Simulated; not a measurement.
# CdTe: two normal modes frozen in

How does the energy of CdTe (P6_3mc, No. 186; 8 atoms in the cell) change over two coordinates at once? A grid of runs gives the map.

Method: DFT LDA, scalar-relativistic, plane waves, PAW.

3 further runs of the same task are left out: 3 set aside as unsound or not needed.

## 1. The structure to begin with

Symmetry: P6_3mc, No. 186, hexagonal system. The conventional cell has a = 4.525 Å, b = 4.525 Å, c = 7.429 Å, α = 90.00°, β = 90.00°, γ = 120.00°. Around Cd (site symmetry 3m) lie 4 Te at 2.77 to 2.78 Å. Around Te (site symmetry 3m) lie 4 Cd at 2.77 to 2.78 Å.

Structure file:

```cif
data_structure
_symmetry_space_group_name_H-M 'P 1'
_symmetry_Int_Tables_number 1
_cell_length_a 4.5249
_cell_length_b 4.5249
_cell_length_c 7.4286
_cell_angle_alpha 90.000
_cell_angle_beta 90.000
_cell_angle_gamma 120.000
_cell_volume 131.72
loop_
_atom_site_label
_atom_site_type_symbol
_atom_site_fract_x
_atom_site_fract_y
_atom_site_fract_z
_atom_site_occupancy
Cd1 Cd 0.33333 0.66667 0.00042 1
Cd2 Cd 0.66667 0.33333 0.50042 1
Te1 Te 0.33333 0.66667 0.37458 1
Te2 Te 0.66667 0.33333 0.87458 1
```

It goes back to an entry of the Materials Project, which need not be the stable form.

It is the result of an earlier relaxation at this level (volume 32.93 Å³/atom; gap on the mesh: 0.65 eV).

## 2. The zero of the map: the relaxed cell repeated 2 times

File input.yaml:

```yaml
crystal:
  lattice:
    - [4.5248924116, 0.0, 0.0]
    - [-2.2624462058, 3.9186717779, 0.0]
    - [0.0, 0.0, 14.8571423555]
  atoms:
    - { symbol: Cd, position: [0.3333333333, 0.6666666667, 0.0002111287] }
    - { symbol: Cd, position: [0.3333333333, 0.6666666667, 0.5002111287] }
    - { symbol: Cd, position: [0.6666666667, 0.3333333333, 0.2502111287] }
    - { symbol: Cd, position: [0.6666666667, 0.3333333333, 0.7502111287] }
    - { symbol: Te, position: [0.3333333333, 0.6666666667, 0.1872888713] }
    - { symbol: Te, position: [0.3333333333, 0.6666666667, 0.6872888713] }
    - { symbol: Te, position: [0.6666666667, 0.3333333333, 0.4372888713] }
    - { symbol: Te, position: [0.6666666667, 0.3333333333, 0.9372888713] }
basis:
  ecutwfc: 420
kpoints:
  mp_grid: { grid: [9, 9, 2] }
hamiltonian:
  xc: lda
  pseudopotentials: { kind: paw, paw: { folder: soft_1 } }
scf:
  occupations: { method: gaussian, width: 0.05 }
output:
  forces: true
  stress: true
  eigenvalues: true
```

Launch:

```
> dft run input.yaml --threads 4 --pin off --max-ram 8192MiB --backend cpu --events-out ev --progress --plain --runs-dir out
```

Output, cut to the lines that bear on the results:

```text
[...]
SCF converged after 8 iterations
Free energy (F): -59783.744236 eV
[...]
E sigma→0 (E₀):  -59783.744236 eV
Fermi energy:    7.951769 eV
[...]
--- Forces (eV/Å), atoms counted from 1 ---
  atom   1  Cd     0.00000000    -0.00000000     0.00048035
  atom   2  Cd     0.00000000    -0.00000000     0.00048035
  atom   3  Cd     0.00000000     0.00000000     0.00048035
  atom   4  Cd     0.00000000     0.00000000     0.00048035
  atom   5  Te     0.00000000    -0.00000000    -0.00047423
  atom   6  Te     0.00000000    -0.00000000    -0.00047423
  atom   7  Te    -0.00000000     0.00000000    -0.00047423
  atom   8  Te     0.00000000     0.00000000    -0.00047423
[...]
--- Stress (GPa, compression-positive) ---
       -0.015807      -0.000000       0.000000
        0.000000      -0.015807       0.000000
        0.000000       0.000000      -0.017574
  P = ⅓ Tr σ = -0.0164 GPa (-0.164 kbar)
--- Band table (eV; the first three rows and the last of 24) ---
[...]
```

Wall time 14 s (4 threads of Intel Xeon Platinum 8259CL at 2.50GHz (Skylake/Cascade Lake), shared host); peak memory 1 GiB.

## 3. Zone-centre phonons by finite displacements

Edit input.yaml of step 2 so:

```diff
@@ -24,4 +24,8 @@
 output:
-  forces: true
-  stress: true
   eigenvalues: true
+phonons:
+  method: fd
+  supercell: [1, 1, 1]
+  amplitude: 0.02
+  eigenvectors: true
+  dielectric: false
```

Launch:

```
> dft run input.yaml --threads 4 --pin off --max-ram 8192MiB --backend cpu --events-out ev --progress --plain --runs-dir out
```

Output, cut to the lines that bear on the results:

```text
Warning: <dir> the record states the generating functional pbe (its physics header spells it `PBE`), which answers neither for hamiltonian.xc's functional nor for the lda family's — results may be inconsistent (PPs are generated against a specific XC)
[...]
Warning: RAYON_NUM_THREADS=4 ignored (pool sized by the plan → 4); use --threads N
[...]
Pseudopotentials: kind: paw
Pseudopotential: Cd, paw, valence charge 20, recommended cutoff 420 eV (normal), <dir>
Pseudopotential: Te, paw, valence charge 16, recommended cutoff 420 eV (normal), <dir>
Functional definition: SPW92
[...]
  ASR residual: 2.077e-3 → 0.000e0 eV/Å²; symmetrization residual: 2.095e-3 eV/Å²
  largest component of a force at the reference: 4.8e-4 eV/Å
  ASR residual per site (eV/Å²): 2.05e-3 2.05e-3 2.05e-3 2.05e-3 2.08e-3 2.08e-3 2.08e-3 2.08e-3
  Γ frequencies (cm⁻¹): 0.00 0.00 0.00 24.40 24.40 24.40 24.40 27.70 27.70 74.29 74.29 109.91 147.19 148.51 148.51 148.51 148.51 148.74 148.74 149.47 149.47 149.85 161.43 161.43
  density of states and harmonic sums: on the 16×16×5 q-mesh, interpolated from the force constants of a 1×1×1 supercell (no non-analytic term)
  largest difference from the sums on the solved wave vectors: F 2.08e-1 eV, S 4.66e-4 and C_V 2.58e-4 eV/K
[...]
```

Run time: 93 s. Hardware: 4 threads of Intel Xeon Platinum 8259CL at 2.50GHz (Skylake/Cascade Lake), shared host; peak memory 1.4 GiB.

The modes, lowest first (cm⁻¹, without the LO–TO term): 1: 0, 2: 0, 3: 0, 4: 24, 5: 24, 6: 24, 7: 24, 8: 28, 9: 28, 10: 74, 11: 74, 12: 110, 13: 147, 14: 149, 15: 149, 16: 149, 17: 149, 18: 149, 19: 149, 20: 149, 21: 149, 22: 150, 23: 161, 24: 161. The cell doubles the primitive one, so its zone centre also holds the primitive cell's point q = (0, 0, 1/2). Three modes near zero are the rigid translations.

## 4. How far to go along the mode: mode 4 frozen in at +0.160 Å (largest displacement)

File input.yaml:

```yaml
crystal:
  lattice:
    - [4.5248924116, 0.0, 0.0]
    - [-2.2624462058, 3.9186717779, 0.0]
    - [0.0, 0.0, 14.8571423555]
  atoms:
    - { symbol: Cd, position: [0.335450971, 0.6666666667, 0.0002111287] }
    - { symbol: Cd, position: [0.3312156956, 0.6666666667, 0.5002111287] }
    - { symbol: Cd, position: [0.7020266234, 0.3333333333, 0.2502111287] }
    - { symbol: Cd, position: [0.6313067099, 0.3333333333, 0.7502111287] }
    - { symbol: Te, position: [0.3668796534, 0.6666666667, 0.1872888713] }
    - { symbol: Te, position: [0.2997870133, 0.6666666667, 0.6872888713] }
    - { symbol: Te, position: [0.6653865596, 0.3333333333, 0.4372888713] }
    - { symbol: Te, position: [0.6679467737, 0.3333333333, 0.9372888713] }
basis:
  ecutwfc: 420
kpoints:
  mp_grid: { grid: [9, 9, 2] }
hamiltonian:
  xc: lda
  pseudopotentials: { kind: paw, paw: { folder: soft_1 } }
scf:
  occupations: { method: gaussian, width: 0.05 }
output:
  forces: true
  stress: true
  eigenvalues: true
```

Launch:

```
> dft run input.yaml --threads 4 --pin off --max-ram 8192MiB --backend cpu --events-out ev --progress --plain --runs-dir out
```

Output, cut to the lines that bear on the results:

```text
Warning: <dir> the record states the generating functional pbe (its physics header spells it `PBE`), which answers neither for hamiltonian.xc's functional nor for the lda family's — results may be inconsistent (PPs are generated against a specific XC)
[...]
Warning: RAYON_NUM_THREADS=4 ignored (pool sized by the plan → 4); use --threads N
[...]
Pseudopotentials: kind: paw
Pseudopotential: Cd, paw, valence charge 20, recommended cutoff 420 eV (normal), <dir>
Pseudopotential: Te, paw, valence charge 16, recommended cutoff 420 eV (normal), <dir>
Functional definition: SPW92
[...]
  atom   2  Cd     0.00176652     0.00291047     0.01002996
  atom   3  Cd    -0.04021791    -0.00171731     0.01502595
  atom   4  Cd     0.04021791    -0.00171731     0.01502595
  atom   5  Te    -0.04283973     0.00204863    -0.00875113
  atom   6  Te     0.04283973     0.00204863    -0.00875113
  atom   7  Te     0.00253781    -0.00324319    -0.01629160
  atom   8  Te    -0.00253781    -0.00324319    -0.01629160
[...]
--- Stress (GPa, compression-positive) ---
       -0.037038       0.000000       0.000000
        0.000000      -0.015592       0.003282
        0.000000       0.003282      -0.101520
  P = ⅓ Tr σ = -0.0514 GPa (-0.514 kbar)
--- Band table (eV; the first three rows and the last of 50) ---
[...]
```

Wall time 24 s (4 threads of Intel Xeon Platinum 8259CL at 2.50GHz (Skylake/Cascade Lake), shared host); peak memory 1.2 GiB.

## 5. Setting up the map

The energy is mapped over two normal modes frozen in (zone-centre modes of the cell shown, which folds in the wave vector (0, 0, 1/2) of the primitive cell).

- amplitude of mode 4 (24 cm⁻¹), largest displacement: 9 values from −0.700 to 0.700 Å
- amplitude of mode 6 (24 cm⁻¹), largest displacement: 9 values from −0.700 to 0.700 Å

Nothing else is relaxed (the cell and all other modes fixed). Energies count from the relaxed high-symmetry cell. Points are written as (first, second).

Displacement patterns for an amplitude of 1 (Å):

| atom | x1 | y1 | z1 | x2 | y2 | z2 |
| --- | --- | --- | --- | --- | --- | --- |
| Cd1 | 0.060 | 0.000 | 0.000 | 0.000 | 0.060 | 0.000 |
| Cd2 | -0.060 | 0.000 | 0.000 | 0.000 | -0.060 | 0.000 |
| Cd3 | 1.000 | 0.000 | 0.000 | 0.000 | 1.000 | 0.000 |
| Cd4 | -1.000 | 0.000 | 0.000 | 0.000 | -1.000 | 0.000 |
| Te5 | 0.949 | 0.000 | 0.000 | 0.000 | 0.949 | 0.000 |
| Te6 | -0.949 | 0.000 | 0.000 | 0.000 | -0.949 | 0.000 |
| Te7 | -0.036 | 0.000 | 0.000 | 0.000 | -0.036 | 0.000 |
| Te8 | 0.036 | 0.000 | 0.000 | 0.000 | 0.036 | 0.000 |

Of the runs on the grid, 8 are shown in the steps below; the others differ only in the two coordinates.

## 6. Point (0.000 Å, −0.700 Å)

File input.yaml:

```yaml
crystal:
  lattice:
    - [4.5248924116, 0.0, 0.0]
    - [-2.2624462058, 3.9186717779, 0.0]
    - [0.0, 0.0, 14.8571423555]
  atoms:
    - { symbol: Cd, position: [0.3279843765, 0.655968753, 0.0002111287] }
    - { symbol: Cd, position: [0.3386822901, 0.6773645803, 0.5002111287] }
    - { symbol: Cd, position: [0.5773506893, 0.1547013785, 0.2502111287] }
    - { symbol: Cd, position: [0.7559826441, 0.5119652882, 0.7502111287] }
    - { symbol: Te, position: [0.2485984343, 0.4971968686, 0.1872888713] }
    - { symbol: Te, position: [0.4180682324, 0.8361364647, 0.6872888713] }
    - { symbol: Te, position: [0.6699000986, 0.3398001971, 0.4372888713] }
    - { symbol: Te, position: [0.6634332348, 0.3268664696, 0.9372888713] }
basis:
  ecutwfc: 420
kpoints:
  mp_grid: { grid: [9, 9, 2] }
hamiltonian:
  xc: lda
  pseudopotentials: { kind: paw, paw: { folder: soft_1 } }
scf:
  occupations: { method: gaussian, width: 0.05 }
output:
  forces: true
  stress: true
  eigenvalues: true
```

Launch:

```
> dft run input.yaml --threads 4 --pin off --max-ram 8192MiB --backend cpu --events-out ev --progress --plain --runs-dir out
```

Output, cut to the lines that bear on the results:

```text
Warning: <dir> the record states the generating functional pbe (its physics header spells it `PBE`), which answers neither for hamiltonian.xc's functional nor for the lda family's — results may be inconsistent (PPs are generated against a specific XC)
[...]
Warning: RAYON_NUM_THREADS=4 ignored (pool sized by the plan → 4); use --threads N
[...]
Pseudopotentials: kind: paw
Pseudopotential: Cd, paw, valence charge 20, recommended cutoff 420 eV (normal), <dir>
Pseudopotential: Te, paw, valence charge 16, recommended cutoff 420 eV (normal), <dir>
Functional definition: SPW92
[...]
  atom   2  Cd     0.00000000    -0.02492234     0.15034838
  atom   3  Cd     0.00000000     0.25450786     0.20079719
  atom   4  Cd     0.00000000    -0.18458704     0.20665628
  atom   5  Te     0.00000000     0.15532449    -0.11979197
  atom   6  Te     0.00000000    -0.25318671    -0.12449672
  atom   7  Te     0.00000000     0.00680947    -0.23808352
  atom   8  Te     0.00000000     0.11960344    -0.21486374
[...]
--- Stress (GPa, compression-positive) ---
       -0.034529       0.000000       0.000000
        0.000000      -0.468706      -0.057125
        0.000000      -0.057125      -1.218749
  P = ⅓ Tr σ = -0.5740 GPa (-5.740 kbar)
--- Band table (eV; the first three rows and the last of 50) ---
[...]
```

Run time: 29 s. Hardware: 4 threads of Intel Xeon Platinum 8259CL at 2.50GHz (Skylake/Cascade Lake), shared host; peak memory 1.2 GiB.

On the map this point reads 0.271 eV.

## 7. Grid point (0.000 Å, −0.350 Å)

File input.yaml:

```yaml
crystal:
  lattice:
    - [4.5248924116, 0.0, 0.0]
    - [-2.2624462058, 3.9186717779, 0.0]
    - [0.0, 0.0, 14.8571423555]
  atoms:
    - { symbol: Cd, position: [0.3306588549, 0.6613177099, 0.0002111287] }
    - { symbol: Cd, position: [0.3360078117, 0.6720156235, 0.5002111287] }
    - { symbol: Cd, position: [0.622008678, 0.2440173559, 0.2502111287] }
    - { symbol: Cd, position: [0.7113246554, 0.4226493107, 0.7502111287] }
    - { symbol: Te, position: [0.2909658838, 0.5819317676, 0.1872888713] }
    - { symbol: Te, position: [0.3757007829, 0.7514015657, 0.6872888713] }
    - { symbol: Te, position: [0.6682833826, 0.3365667652, 0.4372888713] }
    - { symbol: Te, position: [0.6650499507, 0.3300999014, 0.9372888713] }
basis:
  ecutwfc: 420
kpoints:
  mp_grid: { grid: [9, 9, 2] }
hamiltonian:
  xc: lda
  pseudopotentials: { kind: paw, paw: { folder: soft_1 } }
scf:
  occupations: { method: gaussian, width: 0.05 }
output:
  forces: true
  stress: true
  eigenvalues: true
```

Launch:

```
> dft run input.yaml --threads 4 --pin off --max-ram 8192MiB --backend cpu --events-out ev --progress --plain --runs-dir out
```

Output, cut to the lines that bear on the results:

```text
[...]
SCF converged after 8 iterations
Free energy (F): -59783.681080 eV
[...]
E sigma→0 (E₀):  -59783.681080 eV
Fermi energy:    7.938296 eV
[...]
--- Forces (eV/Å), atoms counted from 1 ---
  atom   1  Cd     0.00000000    -0.01378934     0.04324798
  atom   2  Cd     0.00000000    -0.01333660     0.04474451
  atom   3  Cd     0.00000000     0.10227414     0.06536209
[...]
  atom   5  Te     0.00000000     0.08589454    -0.03776310
  atom   6  Te     0.00000000    -0.10671275    -0.03820069
  atom   7  Te     0.00000000     0.00381132    -0.07311633
  atom   8  Te     0.00000000     0.02738319    -0.07023707
[...]
--- Stress (GPa, compression-positive) ---
       -0.016084       0.000000       0.000000
        0.000000      -0.120738      -0.015569
        0.000000      -0.015569      -0.395701
  P = ⅓ Tr σ = -0.1775 GPa (-1.775 kbar)
--- Band table (eV; the first three rows and the last of 50) ---
[...]
```

Run time: 23 s. Hardware: 4 threads of Intel Xeon Platinum 8259CL at 2.50GHz (Skylake/Cascade Lake), shared host; peak memory 1.3 GiB.

That is 0.063 eV from the zero.

## 8. The run at (0.000 Å, −0.175 Å)

File input.yaml:

```yaml
crystal:
  lattice:
    - [4.5248924116, 0.0, 0.0]
    - [-2.2624462058, 3.9186717779, 0.0]
    - [0.0, 0.0, 14.8571423555]
  atoms:
    - { symbol: Cd, position: [0.3319960941, 0.6639921883, 0.0002111287] }
    - { symbol: Cd, position: [0.3346705725, 0.6693411451, 0.5002111287] }
    - { symbol: Cd, position: [0.6443376723, 0.2886753446, 0.2502111287] }
    - { symbol: Cd, position: [0.688995661, 0.377991322, 0.7502111287] }
    - { symbol: Te, position: [0.3121496086, 0.6242992171, 0.1872888713] }
    - { symbol: Te, position: [0.3545170581, 0.7090341162, 0.6872888713] }
    - { symbol: Te, position: [0.6674750246, 0.3349500493, 0.4372888713] }
    - { symbol: Te, position: [0.6658583087, 0.3317166174, 0.9372888713] }
basis:
  ecutwfc: 420
kpoints:
  mp_grid: { grid: [9, 9, 2] }
hamiltonian:
  xc: lda
  pseudopotentials: { kind: paw, paw: { folder: soft_1 } }
scf:
  occupations: { method: gaussian, width: 0.05 }
output:
  forces: true
  stress: true
  eigenvalues: true
```

Launch:

```
> dft run input.yaml --threads 4 --pin off --max-ram 8192MiB --backend cpu --events-out ev --progress --plain --runs-dir out
```

Output, cut to the lines that bear on the results:

```text
Warning: <dir> the record states the generating functional pbe (its physics header spells it `PBE`), which answers neither for hamiltonian.xc's functional nor for the lda family's — results may be inconsistent (PPs are generated against a specific XC)
[...]
Warning: RAYON_NUM_THREADS=4 ignored (pool sized by the plan → 4); use --threads N
[...]
Pseudopotentials: kind: paw
Pseudopotential: Cd, paw, valence charge 20, recommended cutoff 420 eV (normal), <dir>
Pseudopotential: Te, paw, valence charge 16, recommended cutoff 420 eV (normal), <dir>
Functional definition: SPW92
[...]
  atom   2  Cd     0.00000000    -0.00529222     0.01197024
  atom   3  Cd     0.00000000     0.04621036     0.01779115
  atom   4  Cd     0.00000000    -0.04209441     0.01785305
  atom   5  Te     0.00000000     0.04445698    -0.01032464
  atom   6  Te     0.00000000    -0.04940057    -0.01037155
  atom   7  Te     0.00000000     0.00093820    -0.01951087
  atom   8  Te     0.00000000     0.00683326    -0.01916146
[...]
--- Stress (GPa, compression-positive) ---
       -0.015577       0.000000       0.000000
        0.000000      -0.041243      -0.003955
        0.000000      -0.003955      -0.117684
  P = ⅓ Tr σ = -0.0582 GPa (-0.582 kbar)
--- Band table (eV; the first three rows and the last of 50) ---
[...]
```

It took 25 s on 4 threads of Intel Xeon Platinum 8259CL at 2.50GHz (Skylake/Cascade Lake), shared host; peak memory 1.3 GiB.

On the map this point reads 0.015 eV.

## 9. The run at (−0.175 Å, 0.000 Å)

File input.yaml:

```yaml
crystal:
  lattice:
    - [4.5248924116, 0.0, 0.0]
    - [-2.2624462058, 3.9186717779, 0.0]
    - [0.0, 0.0, 14.8571423555]
  atoms:
    - { symbol: Cd, position: [0.3310171671, 0.6666666667, 0.0002111287] }
    - { symbol: Cd, position: [0.3356494996, 0.6666666667, 0.5002111287] }
    - { symbol: Cd, position: [0.627991714, 0.3333333333, 0.2502111287] }
    - { symbol: Cd, position: [0.7053416194, 0.3333333333, 0.7502111287] }
    - { symbol: Te, position: [0.2966420458, 0.6666666667, 0.1872888713] }
    - { symbol: Te, position: [0.3700246209, 0.6666666667, 0.6872888713] }
    - { symbol: Te, position: [0.6680667837, 0.3333333333, 0.4372888713] }
    - { symbol: Te, position: [0.6652665496, 0.3333333333, 0.9372888713] }
basis:
  ecutwfc: 420
kpoints:
  mp_grid: { grid: [9, 9, 2] }
hamiltonian:
  xc: lda
  pseudopotentials: { kind: paw, paw: { folder: soft_1 } }
scf:
  occupations: { method: gaussian, width: 0.05 }
output:
  forces: true
  stress: true
  eigenvalues: true
```

Launch:

```
> dft run input.yaml --threads 4 --pin off --max-ram 8192MiB --backend cpu --events-out ev --progress --plain --runs-dir out
```

Output, cut to the lines that bear on the results:

```text
Warning: <dir> the record states the generating functional pbe (its physics header spells it `PBE`), which answers neither for hamiltonian.xc's functional nor for the lda family's — results may be inconsistent (PPs are generated against a specific XC)
[...]
Warning: RAYON_NUM_THREADS=4 ignored (pool sized by the plan → 4); use --threads N
[...]
Pseudopotentials: kind: paw
Pseudopotential: Cd, paw, valence charge 20, recommended cutoff 420 eV (normal), <dir>
Pseudopotential: Te, paw, valence charge 16, recommended cutoff 420 eV (normal), <dir>
Functional definition: SPW92
[...]
  atom   2  Cd    -0.00182040     0.00347804     0.01187571
  atom   3  Cd     0.04415188    -0.00205611     0.01782211
  atom   4  Cd    -0.04415188    -0.00205611     0.01782211
  atom   5  Te     0.04692934     0.00245671    -0.01034813
  atom   6  Te    -0.04692934     0.00245671    -0.01034813
  atom   7  Te    -0.00294835    -0.00388003    -0.01933661
  atom   8  Te     0.00294835    -0.00388003    -0.01933661
[...]
--- Stress (GPa, compression-positive) ---
       -0.041256       0.000000       0.000000
        0.000000      -0.015564       0.003917
        0.000000       0.003917      -0.117683
  P = ⅓ Tr σ = -0.0582 GPa (-0.582 kbar)
--- Band table (eV; the first three rows and the last of 50) ---
[...]
```

It took 26 s on 4 threads of Intel Xeon Platinum 8259CL at 2.50GHz (Skylake/Cascade Lake), shared host; peak memory 1.3 GiB.

That is 0.015 eV from the zero.

## 10. The run at (−0.175 Å, −0.700 Å)

File input.yaml:

```yaml
crystal:
  lattice:
    - [4.5248924116, 0.0, 0.0]
    - [-2.2624462058, 3.9186717779, 0.0]
    - [0.0, 0.0, 14.8571423555]
  atoms:
    - { symbol: Cd, position: [0.3256682103, 0.655968753, 0.0002111287] }
    - { symbol: Cd, position: [0.3409984564, 0.6773645803, 0.5002111287] }
    - { symbol: Cd, position: [0.5386757366, 0.1547013785, 0.2502111287] }
    - { symbol: Cd, position: [0.7946575968, 0.5119652882, 0.7502111287] }
    - { symbol: Te, position: [0.2119071467, 0.4971968686, 0.1872888713] }
    - { symbol: Te, position: [0.4547595199, 0.8361364647, 0.6872888713] }
    - { symbol: Te, position: [0.6713002156, 0.3398001971, 0.4372888713] }
    - { symbol: Te, position: [0.6620331177, 0.3268664696, 0.9372888713] }
basis:
  ecutwfc: 420
kpoints:
  mp_grid: { grid: [9, 9, 2] }
hamiltonian:
  xc: lda
  pseudopotentials: { kind: paw, paw: { folder: soft_1 } }
scf:
  occupations: { method: gaussian, width: 0.05 }
output:
  forces: true
  stress: true
  eigenvalues: true
```

Launch:

```
> dft run input.yaml --threads 4 --pin off --max-ram 8192MiB --backend cpu --events-out ev --progress --plain --runs-dir out
```

Output, cut to the lines that bear on the results:

```text
Warning: <dir> the record states the generating functional pbe (its physics header spells it `PBE`), which answers neither for hamiltonian.xc's functional nor for the lda family's — results may be inconsistent (PPs are generated against a specific XC)
[...]
Warning: RAYON_NUM_THREADS=4 ignored (pool sized by the plan → 4); use --threads N
[...]
Pseudopotentials: kind: paw
Pseudopotential: Cd, paw, valence charge 20, recommended cutoff 420 eV (normal), <dir>
Pseudopotential: Te, paw, valence charge 16, recommended cutoff 420 eV (normal), <dir>
Functional definition: SPW92
[...]
  atom   2  Cd     0.03214532    -0.02020925     0.15591442
  atom   3  Cd     0.03734552     0.25410217     0.20962965
  atom   4  Cd    -0.07268705    -0.18836390     0.21441949
  atom   5  Te     0.07380997     0.15889005    -0.12561605
  atom   6  Te    -0.02865661    -0.25055992    -0.12950121
  atom   7  Te    -0.04527899     0.00070227    -0.24541529
  atom   8  Te    -0.01577843     0.11738763    -0.22654769
[...]
--- Stress (GPa, compression-positive) ---
       -0.063614      -0.111783       0.023017
       -0.111783      -0.472482      -0.051761
        0.023017      -0.051761      -1.269334
  P = ⅓ Tr σ = -0.6018 GPa (-6.018 kbar)
--- Band table (eV; the first three rows and the last of 82) ---
[...]
```

Wall time 43 s (4 threads of Intel Xeon Platinum 8259CL at 2.50GHz (Skylake/Cascade Lake), shared host); peak memory 1.6 GiB.

Energy on the map's scale: 0.289 eV.

(Continued in part 2 of 2.)
